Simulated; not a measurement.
# SmMg3Al: a trial structure relaxed

The task: take a trial cell of SmMg3Al to zero force and stress.

Computed with an electronic-structure code (DFT PBE, scalar-relativistic, plane waves, PAW; 4f electrons in the core of a trivalent norm-conserving potential, unless a step's input says otherwise).

**1. The system as given**

Symmetry: Pm-3m, No. 221, cubic system. The conventional cell has a = 4.671 Å, b = 4.671 Å, c = 4.671 Å, α = 90.00°, β = 90.00°, γ = 90.00°. Sm (site symmetry m-3m) is surrounded by 12 Mg at 3.30 Å. Mg (site symmetry 4/mmm) is surrounded by 2 Al at 2.34 Å. Al (site symmetry m-3m) is surrounded by 6 Mg at 2.34 Å.

As a file:

```
CELL_PARAMETERS angstrom
4.67100 0.00000 0.00000
0.00000 4.67100 0.00000
0.00000 0.00000 4.67100
ATOMIC_POSITIONS crystal
Sm 0.00000 0.00000 0.00000
Mg 0.00000 0.50000 0.50000
Mg 0.50000 0.00000 0.50000
Mg 0.50000 0.50000 0.00000
Al 0.50000 0.50000 0.50000
```

Recipe of the guess: species swapped into a database cell of Sc3TlB (Pm-3m, No. 221), with Mg on the Sc sites, Sm on the Tl sites and Al on the B sites. Its size is a rough estimate.

**2. Probe: one point on a coarse mesh**

File input.yaml:

```yaml
crystal:
  lattice:
    - [4.67099553, 0.0, 0.0]
    - [0.0, 4.67099553, 0.0]
    - [0.0, 0.0, 4.67099553]
  atoms:
    - { symbol: Sm, position: [0.0, 0.0, 0.0] }
    - { symbol: Mg, position: [0.0, 0.5, 0.5] }
    - { symbol: Mg, position: [0.5, 0.0, 0.5] }
    - { symbol: Mg, position: [0.5, 0.5, 0.0] }
    - { symbol: Al, position: [0.5, 0.5, 0.5] }
basis:
  ecutwfc: 690
kpoints:
  mp_grid: { grid: [4, 4, 4] }
hamiltonian:
  xc: pbe
  pseudopotentials:
    kind: paw
    paw: { Sm: "pseudopotentials/pbe/nc/lanthanide_3plus/Sm.nc.paw" }
scf:
  occupations: { method: gaussian, width: 0.1 }
  lower_state_search: "off"
output:
  forces: true
  stress: true
  eigenvalues: true
```

Run with:

```sh
> dft run input.yaml --threads 1 --pin off --max-ram 2560MiB --backend cpu --events-out ev --progress --plain --runs-dir out
```

The program printed (excerpt; [...] marks lines left out):

```text
[...]
SCF converged after 7 iterations
Free energy (F): -7396.350617 eV
[...]
E sigma→0 (E₀):  -7396.341223 eV
Entropy (-TS):   -0.018786 eV (-3.757 meV/atom)
Fermi energy:    8.881195 eV
[...]
--- Forces (eV/Å), atoms counted from 1 ---
  atom   1  Sm    -0.00000000     0.00000000    -0.00000000
  atom   2  Mg     0.00000000     0.00000000     0.00000000
  atom   3  Mg     0.00000000    -0.00000000     0.00000000
  atom   4  Mg     0.00000000    -0.00000000    -0.00000000
  atom   5  Al     0.00000000    -0.00000000    -0.00000000
[...]
--- Stress (GPa, compression-positive) ---
       16.945499       0.000000       0.000000
       -0.000000      16.945499       0.000000
        0.000000       0.000000      16.945499
  P = ⅓ Tr σ = 16.9455 GPa (169.455 kbar)
--- Band table (eV; the first three rows and the last of 10) ---
  k-point 0: bands = ["-66.7029", "-66.7010", "-66.7010", "-33.5196", "-33.5196", "-33.5196", "-33.4268", "-33.4268", "-33.4268", "-33.4253", "-33.4253", "-33.4253", "-32.4624", "-11.8681", "-11.8681", "-11.8681", "0.5147", "7.0155", "7.0155", "7.0155", "7.2987", "7.2987", "8.1337", [...]
[...]
```

Wall time 9.8 s (1 thread of AMD EPYC (Zen 3), shared host); peak memory 0.4 GiB.

From the probe: pressure 16.9 GPa, largest force 0.00 eV/Å, gap on this mesh none (metal). A guess like this is first relaxed loosely on the coarse mesh.

**3. A loose first relaxation**

input.yaml: that of step 2 with these lines changed.

```diff
@@ -27 +27,6 @@
   eigenvalues: true
+relax:
+  adjacent_minimum: "off"
+  f_tol: 0.04
+  max_steps: 70
+  cell: { stress_tol: 0.4 }
```

Run with:

```sh
> dft run input.yaml --threads 1 --pin off --max-ram 2560MiB --backend cpu --events-out ev --progress --plain --runs-dir out
```

The program printed:

```text
Warning: RAYON_NUM_THREADS=1 ignored (pool sized by the plan → 1); use --threads N
Sm: read from a norm-conserving record beside PAW files; such a site has no one-centre terms, and under a hybrid no exact exchange with its core (scaled_semilocal), whatever hamiltonian.pseudopotentials.frozen_core_exchange says
Engine: dft, x86_64-unknown-linux-gnu
Pseudopotentials: kind: paw
Pseudopotential: Sm, nc, valence charge 11, recommended cutoff 680.284656 eV (normal), <dir>
Pseudopotential: Mg, paw, valence charge 10, recommended cutoff 420 eV (normal), Mg.paw
Pseudopotential: Al, paw, valence charge 3, recommended cutoff 420 eV (normal), Al.paw
Functional definition: PBE
  parameter kappa = 0.804
  parameter beta = 0.06672455060314922
  exchange = pbe_x(kappa = kappa, mu = beta*pi^2/3)
  correlation = pbe_c(beta = beta)
Crystal: 5 atoms, lattice volume = 101.913 Å³
Basis set: ecut = 690 eV, 4169 PW (Γ), exchange–correlation on 90×90×90 points (8 copies of the dense FFT grid, shifted against one another)
Bands: 27, of which v1, the nominal top of the filled ones, is band 22 counted from 1 (21 counted from 0)
Symmetry: 48 space group operations
Space group: Pm-3m (ITA 221), of the structure as read, at distance tolerance 4.7e-5 Å
k-points: 10 of 64
Non-local potential: Sm, projectors of the file, l = 0: 2, l = 1: 2, l = 2: 2, l = 3: 1
Non-local potential: Mg, projectors of the file, l = 0: 3, l = 1: 2, l = 2: 1
Non-local potential: Al, projectors of the file, l = 0: 2, l = 1: 2, l = 2: 1
PAW form: soft (Blöchl's): semilocal exchange-correlation on the pseudo side does not see the compensation charge
PAW one-centre angular grid: Mg, 110 points (default); XC on 64 Gauss nodes
PAW one-centre angular grid: Al, 110 points (default); XC on 64 Gauss nodes
Initial density: superposition of atomic densities (chi_scale 0.1, normalization cell, long waves kept (reshape's long-wave potential 0.00 eV rms))
Initial wavefunctions: pseudopotential atomic-orbital guess
Functional: x = pbe(κ = 0.804, μ = 0.2195149727645171), c = pbe(β = 0.06672455060314922)
SCF iter   1: F=—  HF=-7396.672478 eV  |F-HF|=—  |Δ(HF+E_count)|=         —  Δρ=2.20e-2  dr2=7.67e-1  ethr=3.10e-3  ⟨swp⟩=7.2  Hψ=1343  notcnv=0
preconditioner: auto → Resta (q_TF=auto, 2.372 Å⁻¹)  ε∞=7.6  [insulator: Δε(μ)=0.330 eV  Ē_g=4.977 eV  σ=0.100 eV  W_gap=0.65  n_scr=26 (ndim 8)  ℏωp=12.7 eV  f_vac=0.000  D(μ)=4.04/eV (n_scr^D=26)  ε∞_Penn≈7.6]
SCF iter   2: F=—  HF=-7396.441027 eV  |F-HF|=—  |Δ(HF+E_count)|=   2.31e-1  Δρ=1.31e-2  dr2=2.34e-1  ethr=1.74e-3  ⟨swp⟩=2.3  Hψ=405  notcnv=0  defer=3
SCF iter   3: F=—  HF=-7396.354524 eV  |F-HF|=—  |Δ(HF+E_count)|=   8.65e-2  Δρ=3.22e-3  dr2=1.31e-2  ethr=5.31e-4  ⟨swp⟩=2.0  Hψ=364  notcnv=0  defer=3
SCF iter   4: F=—  HF=-7396.350665 eV  |F-HF|=—  |Δ(HF+E_count)|=   3.86e-3  Δρ=2.74e-4  dr2=8.83e-5  ethr=2.97e-5  ⟨swp⟩=2.0  Hψ=344  notcnv=0  defer=3
SCF iter   5: F=—  HF=-7396.350622 eV  |F-HF|=—  |Δ(HF+E_count)|=   4.29e-5  Δρ=1.02e-4  dr2=6.18e-6  ethr=2.01e-7  ⟨swp⟩=2.0  Hψ=492  notcnv=0  defer=3
SCF iter   6: F=—  HF=-7396.350617 eV  |F-HF|=—  |Δ(HF+E_count)|=   5.02e-6  Δρ=2.70e-5  dr2=1.12e-6  ethr=1.40e-8  ⟨swp⟩=2.0  Hψ=398  notcnv=0  defer=3
SCF iter   7: F=-7396.350617 eV  HF=-7396.350617 eV  |F-HF|=9.04e-9  |Δ(HF+E_count)|=   1.56e-7  Δρ=5.27e-6  dr2=1.61e-8  ethr=2.27e-10  ⟨swp⟩=6.7  Hψ=1309  notcnv=0
SCF 1 converged in 7 iterations: F = -7396.350617 eV  dr2 = 1.61e-8
relax step   1: F+E_penalty+E_count = -7396.35061651 eV  Δ(F+E_penalty+E_count) = +0.000e0 eV  max|allowed force component| = 4.586e-29 eV/Å  Δτ_max = 0.0000 Å  P = +16.945 GPa  Ω = 101.913 Å³  (7 SCF iters, dr2 threshold 1.00e-7 eV, accepted)
Crystal: 5 atoms, lattice volume = 117.556 Å³
Basis set: ecut = 690 eV, 4945 PW (Γ), exchange–correlation on 90×90×90 points (8 copies of the dense FFT grid, shifted against one another)
Initial density: handed on by an earlier stage of this run
Initial wavefunctions: those handed on with the density
iter 1 solved again at ethr=3.61e-5 eV; its pass at ethr=3.10e-3 eV (dr2=1.59e-2 eV) is discarded
SCF iter   1: F=—  HF=-7397.452169 eV  |F-HF|=—  |Δ(HF+E_count)|=         —  Δρ=3.38e-3  dr2=1.59e-2  ethr=3.61e-5  ⟨swp⟩=2.6  Hψ=1604  notcnv=0
preconditioner: auto → Resta (q_TF=auto, 2.316 Å⁻¹)  ε∞=8.1  [insulator: Δε(μ)=0.248 eV  Ē_g=4.460 eV  σ=0.100 eV  W_gap=0.53  n_scr=26 (ndim 8)  ℏωp=11.9 eV  f_vac=0.000  D(μ)=3.47/eV (n_scr^D=26)  ε∞_Penn≈8.1]
SCF iter   2: F=—  HF=-7397.444687 eV  |F-HF|=—  |Δ(HF+E_count)|=   7.48e-3  Δρ=2.15e-3  dr2=6.67e-3  ethr=3.61e-5  ⟨swp⟩=1.1  Hψ=271  notcnv=0
SCF iter   3: F=—  HF=-7397.441192 eV  |F-HF|=—  |Δ(HF+E_count)|=   3.50e-3  Δρ=3.72e-4  dr2=1.92e-4  ethr=1.52e-5  ⟨swp⟩=2.0  Hψ=326  notcnv=0
SCF iter   4: F=—  HF=-7397.441119 eV  |F-HF|=—  |Δ(HF+E_count)|=   7.28e-5  Δρ=5.58e-5  dr2=3.59e-6  ethr=4.36e-7  ⟨swp⟩=2.1  Hψ=352  notcnv=0
SCF iter   5: F=-7397.441119 eV  HF=-7397.441119 eV  |F-HF|=1.89e-9  |Δ(HF+E_count)|=   5.09e-9  Δρ=1.19e-5  dr2=1.46e-7  ethr=1.14e-9  ⟨swp⟩=7.5  Hψ=1362  notcnv=0
SCF 2 converged in 5 iterations: F = -7397.441119 eV  dr2 = 1.46e-7
relax step   2: F+E_penalty+E_count = -7397.44111880 eV  Δ(F+E_penalty+E_count) = -1.091e0 eV  max|allowed force component| = 2.985e-29 eV/Å  Δτ_max = 0.0000 Å  P = +6.422 GPa  Ω = 117.556 Å³  energy of the carried Pulay correction = -1.542e-4 eV  (5 SCF iters, dr2 threshold 5.00e-7 eV, accepted)
Crystal: 5 atoms, lattice volume = 129.667 Å³
Basis set: ecut = 690 eV, 5377 PW (Γ), exchange–correlation on 90×90×90 points (8 copies of the dense FFT grid, shifted against one another)
iter 1 solved again at ethr=1.48e-5 eV; its pass at ethr=3.10e-3 eV (dr2=6.53e-3 eV) is discarded
SCF iter   1: F=—  HF=-7397.730187 eV  |F-HF|=—  |Δ(HF+E_count)|=         —  Δρ=1.84e-3  dr2=6.31e-3  ethr=1.48e-5  ⟨swp⟩=2.6  Hψ=1575  notcnv=0
preconditioner: auto → Kerker (q_TF=auto, 2.279 Å⁻¹)  [metal: Δε(μ)=0.014 eV  Ē_g=4.173 eV  σ=0.100 eV  W_gap=0.08  n_scr=26 (ndim 8)  ℏωp=11.3 eV  f_vac=0.000  D(μ)=3.51/eV (n_scr^D=26)]
SCF iter   2: F=—  HF=-7397.727422 eV  |F-HF|=—  |Δ(HF+E_count)|=   2.77e-3  Δρ=1.20e-3  dr2=2.73e-3  ethr=1.43e-5  ⟨swp⟩=1.5  Hψ=281  notcnv=0
SCF iter   3: F=—  HF=-7397.726169 eV  |F-HF|=—  |Δ(HF+E_count)|=   1.25e-3  Δρ=2.67e-4  dr2=1.38e-4  ethr=6.21e-6  ⟨swp⟩=2.0  Hψ=322  notcnv=0
SCF iter   4: F=—  HF=-7397.726070 eV  |F-HF|=—  |Δ(HF+E_count)|=   9.84e-5  Δρ=3.39e-5  dr2=2.02e-6  ethr=3.13e-7  ⟨swp⟩=2.0  Hψ=349  notcnv=0
SCF iter   5: F=-7397.726071 eV  HF=-7397.726071 eV  |F-HF|=6.31e-8  |Δ(HF+E_count)|=   1.14e-7  Δρ=1.36e-5  dr2=1.76e-7  ethr=1.14e-9  ⟨swp⟩=7.7  Hψ=1359  notcnv=0
SCF 3 converged in 5 iterations: F = -7397.726071 eV  dr2 = 1.76e-7
relax step   3: F+E_penalty+E_count = -7397.72607055 eV  Δ(F+E_penalty+E_count) = -2.850e-1 eV  max|allowed force component| = 1.250e-29 eV/Å  Δτ_max = 0.0000 Å  P = +1.479 GPa  Ω = 129.667 Å³  energy of the carried Pulay correction = -2.594e-4 eV  (5 SCF iters, dr2 threshold 5.00e-7 eV, accepted)
Crystal: 5 atoms, lattice volume = 136.147 Å³
Basis set: ecut = 690 eV, 5575 PW (Γ), exchange–correlation on 90×90×90 points (8 copies of the dense FFT grid, shifted against one another)
iter 1 solved again at ethr=3.32e-6 eV; its pass at ethr=3.10e-3 eV (dr2=1.46e-3 eV) is discarded
SCF iter   1: F=—  HF=-7397.747920 eV  |F-HF|=—  |Δ(HF+E_count)|=         —  Δρ=8.46e-4  dr2=1.35e-3  ethr=3.32e-6  ⟨swp⟩=2.9  Hψ=1603  notcnv=0
preconditioner: auto → Kerker (q_TF=auto, 2.260 Å⁻¹)  [metal: Δε(μ)=0.014 eV  Ē_g=4.031 eV  σ=0.100 eV  W_gap=0.08  n_scr=26 (ndim 8)  ℏωp=11.0 eV  f_vac=0.000  D(μ)=4.29/eV (n_scr^D=26)]
SCF iter   2: F=—  HF=-7397.747381 eV  |F-HF|=—  |Δ(HF+E_count)|=   5.40e-4  Δρ=5.70e-4  dr2=6.47e-4  ethr=3.07e-6  ⟨swp⟩=1.0  Hψ=270  notcnv=0
SCF iter   3: F=—  HF=-7397.747111 eV  |F-HF|=—  |Δ(HF+E_count)|=   2.70e-4  Δρ=1.11e-4  dr2=2.41e-5  ethr=1.47e-6  ⟨swp⟩=2.0  Hψ=321  notcnv=0
SCF iter   4: F=—  HF=-7397.747037 eV  |F-HF|=—  |Δ(HF+E_count)|=   7.37e-5  Δρ=1.87e-5  dr2=7.92e-7  ethr=5.49e-8  ⟨swp⟩=2.0  Hψ=349  notcnv=0
SCF iter   5: F=-7397.747037 eV  HF=-7397.747037 eV  |F-HF|=2.18e-8  |Δ(HF+E_count)|=   4.03e-8  Δρ=6.49e-6  dr2=4.49e-8  ethr=1.14e-9  ⟨swp⟩=7.1  Hψ=1315  notcnv=0
SCF 4 converged in 5 iterations: F = -7397.747037 eV  dr2 = 4.49e-8
relax step   4: F+E_penalty+E_count = -7397.74703700 eV  Δ(F+E_penalty+E_count) = -2.097e-2 eV  max|allowed force component| = 2.088e-29 eV/Å  Δτ_max = 0.0000 Å  P = -0.357 GPa  Ω = 136.147 Å³  energy of the carried Pulay correction = -3.114e-4 eV  (5 SCF iters, dr2 threshold 5.00e-7 eV, accepted)
Initial wavefunctions: pseudopotential atomic-orbital guess (no wavefunctions were taken with the density)
iter 1 solved again at ethr=6.04e-8 eV; its pass at ethr=3.10e-3 eV (dr2=2.66e-5 eV) is discarded
SCF iter   1: F=—  HF=-7397.755741 eV  |F-HF|=—  |Δ(HF+E_count)|=         —  Δρ=3.54e-4  dr2=1.32e-5  ethr=6.04e-8  ⟨swp⟩=4.0  Hψ=2112  notcnv=0
preconditioner: auto → Resta (q_TF=auto, 2.260 Å⁻¹)  ε∞=8.4  [insulator: Δε(μ)=0.268 eV  Ē_g=4.065 eV  σ=0.100 eV  W_gap=0.50  n_scr=26 (ndim 8)  ℏωp=11.0 eV  f_vac=0.000  D(μ)=4.29/eV (n_scr^D=26)  ε∞_Penn≈8.4]
SCF iter   2: F=—  HF=-7397.755757 eV  |F-HF|=—  |Δ(HF+E_count)|=   1.67e-5  Δρ=1.84e-4  dr2=3.47e-6  ethr=3.00e-8  ⟨swp⟩=2.0  Hψ=310  notcnv=0
SCF iter   3: F=—  HF=-7397.755752 eV  |F-HF|=—  |Δ(HF+E_count)|=   5.73e-6  Δρ=4.60e-6  dr2=8.16e-9  ethr=7.90e-9  ⟨swp⟩=2.0  Hψ=374  notcnv=0
SCF iter   4: F=-7397.755752 eV  HF=-7397.755752 eV  |F-HF|=1.86e-10  |Δ(HF+E_count)|=   6.11e-9  Δρ=8.51e-7  dr2=6.60e-10  ethr=7.27e-12  ⟨swp⟩=6.8  Hψ=1181  notcnv=0
SCF 5 converged in 4 iterations: F = -7397.755752 eV  dr2 = 6.60e-10
relax step   5: F+E_penalty+E_count = -7397.75575155 eV  Δ(F+E_penalty+E_count) = -8.715e-3 eV  max|allowed force component| = 3.142e-29 eV/Å  Δτ_max = 0.0000 Å  P = -0.232 GPa  Ω = 136.147 Å³  stress off target by 2.32e-1 GPa  SCF on the basis re-selected at this cell (its energy is not comparable with the rows above)  (4 SCF iters)
basis re-selected at this cell: Δ(F+E_penalty+E_count) = -8.715e-3 eV, ΔP = +0.126 GPa vs the last step (what re-selecting the basis moved, of the pressure what is left beyond the Pulay correction that the steps carried, after the strain that the cell walked since its last selection, with what the two solves' SCF thresholds leave and, on support functions, any second-order correction that the steps lacked; it is no measure of the basis error at this ecutwfc). This SCF's stress stands 2.32e-1 GPa from its target on what of the cell is left free (relax.cell.stress_tol is 4.00e-1 GPa) and its largest allowed force component is 3.14e-29 eV/Å (relax.f_tol is 4.00e-2 eV/Å): within both
SCF converged after 4 iterations
Free energy (F): -7397.755752 eV
Harris-Foulkes:  -7397.755752 eV  (|F-HF|=1.86e-10)
Internal energy: -7397.734309 eV  (E = F + TS)
E sigma→0 (E₀):  -7397.745030 eV
Entropy (-TS):   -0.021442 eV (-4.288 meV/atom)
Fermi energy:    6.104749 eV
--- Per-component energies (eV) ---
  E_band       = -1201.799879
  E_kinetic    = 500.905987
  E_local      = -5692.464077  (includes V_loc(G=0)·N_el)
  E_nonlocal   = 331.315882
  E_hartree    = 2034.028696
  E_xc         = -393.574664
  E_vxc        = -321.612458  (∫ρ·V_xc dr)
  E_paw        = -1344.981433  (= ΣΔE_a)
  E_vpaw       = -88.001898  (= ΣTr[D̂ρ^β])
  E_aug_tail   = -0.000004  (compensation charges beyond the density's cutoff)
  E_ewald      = -2832.964696
  E_smearing   = -0.021442  (= −TS)
  E_closure    = -0.000000  (closes the sum)
  Σ components = -7397.755752   (vs F -7397.755752, Δ=0.00e0)
--- Forces (eV/Å), atoms counted from 1 ---
  atom   1  Sm     0.00000000    -0.00000000     0.00000000
  atom   2  Mg    -0.00000000     0.00000000     0.00000000
  atom   3  Mg    -0.00000000     0.00000000     0.00000000
  atom   4  Mg     0.00000000    -0.00000000     0.00000000
  atom   5  Al    -0.00000000     0.00000000    -0.00000000
  max |Σ_I F_I| component: 3.22e-29 eV/Å
--- Stress (GPa, compression-positive) ---
       -0.231562       0.000000      -0.000000
        0.000000      -0.231562      -0.000000
       -0.000000      -0.000000      -0.231562
  P = ⅓ Tr σ = -0.2316 GPa (-2.316 kbar)
--- Band table (eV; the first three rows and the last of 10) ---
  k-point 0: bands = ["-69.8550", "-69.8547", "-69.8547", "-36.6212", "-36.6212", "-36.6212", "-36.6032", "-36.6032", "-36.6032", "-36.6029", "-36.6029", "-36.6029", "-36.0954", "-15.3984", "-15.3984", "-15.3984", "-1.1605", "4.4879", "4.4879", "4.4879", "4.8419", "4.8419", "4.8841", "7.2213", "7.2213", "7.2213", "9.3493"]
  k-point 1: bands = ["-69.8550", "-69.8547", "-69.8547", "-36.6211", "-36.6211", "-36.6211", "-36.6034", "-36.6032", "-36.6032", "-36.6030", "-36.6030", "-36.6029", "-36.0953", "-15.4043", "-15.3980", "-15.3980", "-0.8857", "2.6142", "4.4944", "4.4944", "5.1386", "5.3437", "6.8579", "7.2338", "7.2338", "7.3448", "7.9476"]
  k-point 2: bands = ["-69.8549", "-69.8548", "-69.8547", "-36.6210", "-36.6210", "-36.6210", "-36.6037", "-36.6032", "-36.6032", "-36.6031", "-36.6031", "-36.6030", "-36.0951", "-15.4102", "-15.3976", "-15.3976", "-0.4772", "1.5902", "4.4935", "4.4935", "5.6765", "6.2097", "6.8493", "7.4883", "7.5866", "7.5866", "7.8026"]
  k-point 9: bands = ["-69.8548", "-69.8548", "-69.8548", "-36.6254", "-36.6189", "-36.6189", "-36.6051", "-36.6051", "-36.6051", "-36.6014", "-36.6014", "-36.6014", "-36.0950", "-15.4075", "-15.4075", "-15.4075", "0.5221", "2.7496", "2.7496", "2.7496", "5.2438", "5.2438", "5.2438", "6.7859", "8.1928", "8.1928", "8.4505"]
--- Relaxed structure (4 steps of the walk, 4 accepted, 1 SCFs on fresh bases) ---
  F+E_penalty+E_count = -7397.75575155 eV   max|allowed force component| = 3.142e-29 eV/Å   (the final SCF, on the basis selected at the relaxed cell)
  cell:  # Å, volume = 136.1473 Å³
    - [5.144419123669538, -1.147533258530728e-33, -5.1358131850326295e-34]
    - [-2.1746958955372537e-33, 5.144419123669538, 0.0]
    - [-1.5407439555097887e-33, 0.0, 5.144419123669538]
  atoms:
    - { symbol: Sm, position: [-1.8657335341855508e-34, -9.384502237975658e-36, -1.0307920078368721e-35] }
    - { symbol: Mg, position: [3.075196156742632e-35, 0.5, 0.5] }
    - { symbol: Mg, position: [0.5, 1.6750370126732026e-36, 0.5] }
    - { symbol: Mg, position: [0.5, 0.5, 2.5769800195984228e-36] }
    - { symbol: Al, position: [0.5, 0.5, 0.5] }
```

It took 42 s on 1 thread of AMD EPYC (Zen 3), shared host; peak memory 0.44 GiB.

Step by step:

```csv
step,E - E(step 1) (eV/cell),largest force component (eV/Å),pressure (GPa),volume (Å³)
1,0.0000,0.0000,16.95,101.91
2,-1.0905,0.0000,6.42,117.56
3,-1.3755,0.0000,1.48,129.67
4,-1.3964,0.0000,-0.36,136.15
5,-1.4051,0.0000,-0.23,136.15
```

Step 1 is the start. Step 5 repeats the geometry before it on a plane-wave basis chosen anew for that cell, so its energy need not be comparable with the rows above.

|  | before | after | change |
| --- | --- | --- | --- |
| a (Å) | 4.671 | 5.144 | +10.1 % |
| b (Å) | 4.671 | 5.144 | +10.1 % |
| c (Å) | 4.671 | 5.144 | +10.1 % |
| volume (Å³/atom) | 20.38 | 27.23 | +33.6 % |
| shortest distance (Å) | 2.335 | 2.572 | +10.1 % |
| space group (0.01 Å) | Pm-3m | Pm-3m | same |

The run keeps the 48 symmetry operations of the start, so it could not have lowered the symmetry.

**4. Final relaxation**

The end of the coarse run is made exact in the group found at a tolerance of 0.06 Å and reduced to its primitive cell.

input.yaml: that of step 3 with these lines changed.

```diff
@@ -2,5 +2,5 @@
   lattice:
-    - [4.67099553, 0.0, 0.0]
-    - [0.0, 4.67099553, 0.0]
-    - [0.0, 0.0, 4.67099553]
+    - [5.1444191237, 0.0, 0.0]
+    - [0.0, 5.1444191237, 0.0]
+    - [0.0, 0.0, 5.1444191237]
   atoms:
@@ -14,3 +14,3 @@
 kpoints:
-  mp_grid: { grid: [4, 4, 4] }
+  mp_grid: { grid: [8, 8, 8] }
 hamiltonian:
@@ -22,3 +22,2 @@
   occupations: { method: gaussian, width: 0.1 }
-  lower_state_search: "off"
 output:
@@ -29,4 +28,4 @@
   adjacent_minimum: "off"
-  f_tol: 0.04
-  max_steps: 70
-  cell: { stress_tol: 0.4 }
+  f_tol: 0.01
+  max_steps: 80
+  cell: { stress_tol: 0.05 }
```

Run with:

```sh
> dft run input.yaml --threads 1 --pin off --max-ram 2560MiB --backend cpu --events-out ev --progress --plain --runs-dir out
```

The program printed (excerpt; [...] marks lines left out):

```text
Warning: RAYON_NUM_THREADS=1 ignored (pool sized by the plan → 1); use --threads N
Sm: read from a norm-conserving record beside PAW files; such a site has no one-centre terms, and under a hybrid no exact exchange with its core (scaled_semilocal), whatever hamiltonian.pseudopotentials.frozen_core_exchange says
[...]
[... 5 set-up lines as earlier in the session ...]
[...]
Crystal: 5 atoms, lattice volume = 136.147 Å³
Basis set: ecut = 690 eV, 5575 PW (Γ), exchange–correlation on 90×90×90 points (8 copies of the dense FFT grid, shifted against one another)
[...]
  P = ⅓ Tr σ = -0.0320 GPa (-0.320 kbar)
--- Band table (eV; the first three rows and the last of 35) ---
[... band rows left out ...]
[...]
--- Relaxed structure (2 steps of the walk, 2 accepted, 1 SCFs on fresh bases) ---
  F+E_penalty+E_count = -7397.67309602 eV   max|allowed force component| = 6.690e-29 eV/Å   (the final SCF, on the basis selected at the relaxed cell)
  cell:  # Å, volume = 135.8181 Å³
    - [5.140268867763662, -2.407412430484045e-35, -1.6049416203226965e-35]
    - [-2.407412430484045e-35, 5.140268867763662, 1.6049416203226965e-35]
    - [-1.6049416203226965e-35, 1.6049416203226965e-35, 5.140268867763662]
  atoms:
    - { symbol: Sm, position: [2.0902474307785706e-35, 3.743726741692961e-36, 4.679658427116202e-37] }
    - { symbol: Mg, position: [9.983271311181234e-36, 0.5000000000000001, 0.5000000000000001] }
    - { symbol: Mg, position: [0.5000000000000001, 7.253470562030112e-36, 0.5000000000000001] }
    - { symbol: Mg, position: [0.5000000000000001, 0.5000000000000001, 2.7298007491511176e-37] }
    - { symbol: Al, position: [0.5000000000000001, 0.5000000000000001, 0.5000000000000001] }
```

It took 98 s on 1 thread of AMD EPYC (Zen 3), shared host; peak memory 0.55 GiB.

The steps of the relaxation:

```
step  energy from step 1 (eV/cell)  largest force component (eV/Å)  pressure (GPa)  volume (Å³)
   1                        0.0000                          0.0000           -0.11       136.15
   2                       -0.0001                          0.0000           -0.03       135.82
   3                       -0.0001                          0.0000           -0.03       135.82
```

Step 1 is the start. Step 3 repeats the geometry before it on a plane-wave basis chosen anew for that cell, so its energy need not be comparable with the rows above.

|  | before | after | change |
| --- | --- | --- | --- |
| a (Å) | 5.144 | 5.140 | -0.1 % |
| b (Å) | 5.144 | 5.140 | -0.1 % |
| c (Å) | 5.144 | 5.140 | -0.1 % |
| volume (Å³/atom) | 27.23 | 27.16 | -0.2 % |
| shortest distance (Å) | 2.572 | 2.570 | -0.1 % |
| space group (0.01 Å) | Pm-3m | Pm-3m | same |

Forces and stress were held to the start's 48 operations: a distortion of lower symmetry was not tested.

(Continued in part 2 of 2.)
